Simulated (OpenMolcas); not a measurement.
# Pr³⁺ among point charges: CASSCF and CASPT2 levels and susceptibility

Aim: the splitting of the states of Pr³⁺ in the field of 8 point charges, its lowest levels with spin-orbit coupling and its magnetic susceptibility.

Program: OpenMolcas 26.06. Level of theory: state-averaged CASSCF and CASPT2, spin-orbit coupling by RASSI with atomic mean-field integrals. These are calculated values, not measurements, unless marked.

## Step 1: The atom as given

- Species: Pr³⁺ (praseodymium, Z = 59, 56 electrons)
- Basis: ANO-RCC-VDZP [7s6p4d2f1g], 68 functions
- Scalar Hamiltonian: DKH2, point nucleus
- Inactive shells: 1s 2s 2p 3s 3p 3d 4s 4p 4d 5s 5p
- Active space: 2 electrons in 7 orbitals (4f)
- Some configurations of this space: 4f²
- Orbitals: optimised for the highest spin of each parity, averaged over all roots

The outer shells:

4f2
```
4f [↑ ][↑ ][  ][  ][  ][  ][  ]
```

The ion sits among 8 point charges of -1 e arranged as a hexagonal bipyramid (D6h), 2.44 Å from the ion, with the axial distance 2.098 Å.

The work runs as a chain of OpenMolcas steps in one folder; each step below is one input file. Labels, J, g values, rates, χT and fits are worked out afterwards by a script from the matrices that RASSI stores. The input lists half of the charges; inversion (Group=XYZ) makes the rest.

## Step 2: Basis and integrals

Contents of a.inp:

```
&GATEWAY
Coord
1

Pr 0.0 0.0 0.0
Basis=ANO-RCC-VDZP
Group=XYZ
NoMove
AngMom=0.0 0.0 0.0
AMFI
XField
4 Angstrom 0
2.440000 0.000000 0.000000 -1.000000
1.220000 2.113102 0.000000 -1.000000
1.220000 -2.113102 0.000000 -1.000000
0.000000 0.000000 2.098400 -1.000000
&SEWARD
```

Started as:

```
> OMP_NUM_THREADS=1 MOLCAS_MEM=2252 MOLCAS_PROJECT=a pymolcas a.inp > a.log
```

Output:

```text
Basis set label: PR.ANO-RCC...7S6P4D2F1G.

      Electronic valence basis set:
      ------------------
      Associated Effective Charge  59.000000 au
      Associated Actual Charge     59.000000 au
      Nuclear Model: Point charge

      Shell  nPrim  nBasis  Cartesian Spherical Contaminant
         s      25       7        X
         p      22       6        X
         d      15       4                 X
         f      11       2                 X
         g       4       1                 X
                  Relativistic Douglas-Kroll-Hess integrals:
                    - DKH order of Hamiltonian: 2
                    - DKH order of Properties : 0
                  Atomic mean-field integrals
```

## Step 3: Reference wave functions, triplets of even parity, 21 roots

Contents of a.inp:

```
&RASSCF
FileOrb=start.orb
Symmetry=1
Spin=3
nActEl=2 0 0
Inactive=15 12
Ras2=0 7
CIRoot=21 21 1
SDav=21
CIMx=300
Iter=120 100
PrWF=0.3
OrbListing=Nothing
MaxOrb=0
>>> COPY $Project.JobIph JOB001
```

start.orb holds the contracted functions of the basis, ordered by shell, or the orbitals of the step before.

Output, shortened:

```text
[...]
      Number of active orbitals                  7
[...]
      Spin quantum number                      1.0
[...]
      Active orbitals                            0   7
[...]
      Number of CSFs                            21
      Number of root(s) required                21
[...]
      Convergence after 11 iterations
[...]
      Natural orbitals and occupation numbers for root  1
      sym 2:   0.563797   0.563797   0.000000   0.004595   0.004595   0.431608   0.431608
      Natural orbitals and occupation numbers for root  2
      sym 2:   0.563862   0.563862   0.004616   0.004616   0.431522   0.431522   0.000000
      Natural orbitals and occupation numbers for root  3
      sym 2:   0.029834   0.000000   0.425464   0.544702   0.029834   0.425464   0.544702
::    RASSCF root number  1 Total energy:  -9233.90530145
::    RASSCF root number  2 Total energy:  -9233.90530145
::    RASSCF root number  3 Total energy:  -9233.90506819
[...]
::    RASSCF root number 18 Total energy:  -9233.87577514
::    RASSCF root number 19 Total energy:  -9233.77717090
::    RASSCF root number 20 Total energy:  -9233.77659645
::    RASSCF root number 21 Total energy:  -9233.77659645
```

## Step 4: CASSCF: singlets of even parity, 28 roots

Contents of a.inp:

```
&RASSCF
FileOrb=start.orb
Symmetry=1
Spin=1
nActEl=2 0 0
Inactive=15 12
Ras2=0 7
CIRoot=28 28 1
SDav=28
CIMx=300
Iter=120 100
PrWF=0.3
OrbListing=Nothing
MaxOrb=0
CIOnly
>>> COPY $Project.JobIph JOB002
```

Started as:

```
> OMP_NUM_THREADS=1 MOLCAS_MEM=2252 MOLCAS_PROJECT=a pymolcas a.inp > a.log
```

Output, shortened:

```text
[...]
      Number of active orbitals                  7
[...]
      Spin quantum number                      0.0
[...]
      Active orbitals                            0   7
[...]
      Number of CSFs                            28
      Number of root(s) required                28
[...]
      Natural orbitals and occupation numbers for root  1
      sym 2:   0.476514   0.351485   0.000000   0.172403   0.348936   0.476465   0.174196
      Natural orbitals and occupation numbers for root  2
      sym 2:   0.303115   0.151532   0.000001   0.475769   0.382996   0.477209   0.209378
      Natural orbitals and occupation numbers for root  3
      sym 2:   0.123731   0.659893   0.014106   0.408838   0.014106   0.659893   0.119432
::    RASSCF root number  1 Total energy:  -9233.87400464
::    RASSCF root number  2 Total energy:  -9233.87400464
::    RASSCF root number  3 Total energy:  -9233.87379109
[...]
::    RASSCF root number 25 Total energy:  -9233.78577080
::    RASSCF root number 26 Total energy:  -9233.78577080
::    RASSCF root number 27 Total energy:  -9233.78519998
::    RASSCF root number 28 Total energy:  -9233.62050144
```

CIOnly: the orbitals of an earlier block are kept, and only the CI is solved.

## Step 5: State interaction with spin-orbit coupling

Contents of a.inp:

```
&RASSI
NrOfJobIphs=2 21 27
1 2 3 4 5 6 7 8 9 10 11 12 13 14 15 16 17 18 19 20 21
1 2 3 4 5 6 7 8 9 10 11 12 13 14 15 16 17 18 19 20 21 22 23 24 25 26 27
IphNames
JOB001
JOB002
EJob
SpinOrbit
DIPRint=1.0
SOCoupling=1000.0
Subsets=2
Property=9
'ANGMOM' 1 'ANGMOM' 2 'ANGMOM' 3 'MLTPL  1' 1 'MLTPL  1' 2 'MLTPL  1' 3
'AMFI' 1 'AMFI' 2 'AMFI' 3
SOProperty=3
'ANGMOM' 1 'ANGMOM' 2 'ANGMOM' 3
```

Output, shortened:

```text
SPIN-FREE ENERGIES:
  (Shifted by EMIN (a.u.) =      -9233.9053014541)
 SF State       Relative EMIN(au)   Rel lowest level(eV)    D:o, cm**(-1)      L_eff
     1             0.0000000000        0.0000000000              0.0000         5.0
     2             0.0000000000        0.0000000000              0.0000         5.0
     3             0.0002332656        0.0063474808             51.1959         5.0
     4             0.0007664130        0.0208551614            168.2082         5.0
     5             0.0007664130        0.0208551614            168.2082         5.0
     6             0.0017810450        0.0484647042            390.8942         5.0
     7             0.0017810450        0.0484647042            390.8942         5.0
     8             0.0022431343        0.0610387941            492.3111         5.0
     9             0.0022431343        0.0610387941            492.3111         5.0
    10             0.0023292888        0.0633831774            511.2198         5.0
[...]
Eigenvalues of complex Hamiltonian:
   -----------------------------------
  (Shifted by EMIN (a.u.) =      -9233.9053014541)
 SO State       Relative EMIN(au)   Rel lowest level(eV)    D:o, cm**(-1)     J-value
     1            -0.0118726395        0.0000000000              0.0000         1.6
     2            -0.0118726395        0.0000000000              0.0000         1.6
     3            -0.0116997516        0.0047045214             37.9445         4.0
     4            -0.0111757671        0.0189628649            152.9458         3.9
     5            -0.0111757671        0.0189628649            152.9458         3.9
     6            -0.0101731534        0.0462453737            372.9941         3.5
     7            -0.0101731534        0.0462453739            372.9941         3.5
     8            -0.0100752305        0.0489099917            394.4857         2.9
     9            -0.0098549862        0.0549031459            442.8237         2.9
    10            -0.0015244035        0.2815898471           2271.1753         1.8
    11            -0.0015244035        0.2815898472           2271.1753         1.8
[...]
```

These steps: 9.2 s of run time, 1 thread of Arm Neoverse V1, shared host.

Spin-free states:

```
  state  degeneracy  E (cm-1)  free-ion L (%)
triplet           2         0         H (100)
triplet           1        51         H (100)
triplet           2       168         H (100)
triplet           2       391         H (100)
triplet           2       492         H (100)
triplet           1       511         H (100)
triplet           1       597          H (99)
triplet           1      6081         F (100)
triplet           1      6213         F (100)
triplet           2      6261         F (100)
triplet           1      6274          F (99)
triplet           2      6480         F (100)
singlet           2      6869         G (100)
singlet           1      6916         G (100)
singlet           2      6995         G (100)
singlet           2      7212         G (100)
singlet           1      7359         G (100)
singlet           1      7484         G (100)
singlet           2     21044         D (100)
singlet           2     21486         D (100)
singlet           1     21755          D (99)
singlet           2     25442         I (100)
singlet           2     25513         I (100)
singlet           1     25626         I (100)
```

With spin-orbit coupling:

```
E (cm-1)  Degeneracy  2S+1     J  abs mJ (%)                g
     0.0           2     3  4.01     4 (100)   0.00 0.00 6.31
    37.9           1     3  4.00     0 (100)                 
   152.9           2     3  4.00     1 (100)   0.00 0.00 1.77
   373.0           2     3  4.00     2 (100)   0.00 0.00 3.34
   394.5           1     3  4.00     3 (100)                 
   442.8           1     3  4.00     3 (100)                 
    2271           2     3  5.00     5 (100)  0.00 0.00 10.21
    2364           1     3  5.00     0 (100)                 
    2425           2     3  5.00     1 (100)   0.00 0.00 2.00
    2544           2     3  4.99      2 (98)   0.00 0.00 3.87
    2627           2     3  4.99      4 (98)   0.00 0.00 8.05
    2651           1     3  5.00     3 (100)                 
    2684           1     3  5.00     3 (100)                 
    4601           1     3  6.00      6 (97)                 
    4605           1     3  6.00     6 (100)                 
    4703           1     3  5.99      0 (97)                 
    4766           2     3  5.99      1 (99)   0.00 0.00 2.07
    4919           2     3  5.99      2 (98)   0.00 0.00 4.22
    5008           2     3  5.99      5 (99)  0.00 0.00 11.62
    5037           1     3  5.99     3 (100)                 
    5099           1     3  5.98     3 (100)                 
    5121           2     3  5.99      4 (98)   0.00 0.00 9.08
    6930           1     3  2.01     0 (100)                 
    7041           2     3  2.03     2 (100)   0.00 0.00 2.58
```

The table of states holds 24 of 32 computed; the rest, higher up, is left out. Principal g values are given for doublets only; a zero marks a field direction without first-order Zeeman splitting.

Powder χT (cm³ K/mol): 1.25 at 2 K, 1.25 at 5 K, 1.25 at 10 K, 1.24 at 20 K, 1.24 at 50 K, 1.34 at 100 K, 1.43 at 150 K, 1.49 at 200 K, 1.53 at 250 K, 1.56 at 300 K.

Stevens parameters of the J = 4 multiplet, 443 cm⁻¹ wide (cm⁻¹): B20 = -2.165e+00, B40 = -1.857e-01, B60 = 6.786e-04, B66 = 9.533e-03.

Orbitals of the lowest block (energies include the constant potential of the surroundings):

```
shell     space  energy (hartree)  mean occupation  ⟨r²⟩ (bohr²)
   1s  inactive        -1548.3180            2.000      0.000755
   2s  inactive         -252.7169            2.000        0.0124
   2p  inactive         -226.1944            6.000       0.00995
   3s  inactive          -55.7700            2.000        0.0840
   3p  inactive          -47.1332            6.000        0.0840
   3d  inactive          -34.8331           10.000        0.0717
   4s  inactive          -11.3036            2.000         0.435
   4p  inactive           -8.3623            6.000         0.490
   4d  inactive           -3.9911           10.000         0.608
   4f      RAS2                              2.000          1.20
   5s  inactive           -0.9825            2.000          2.50
   5p  inactive           -0.1404            6.000          3.22
```

(Part 1 of 2 ends here.)
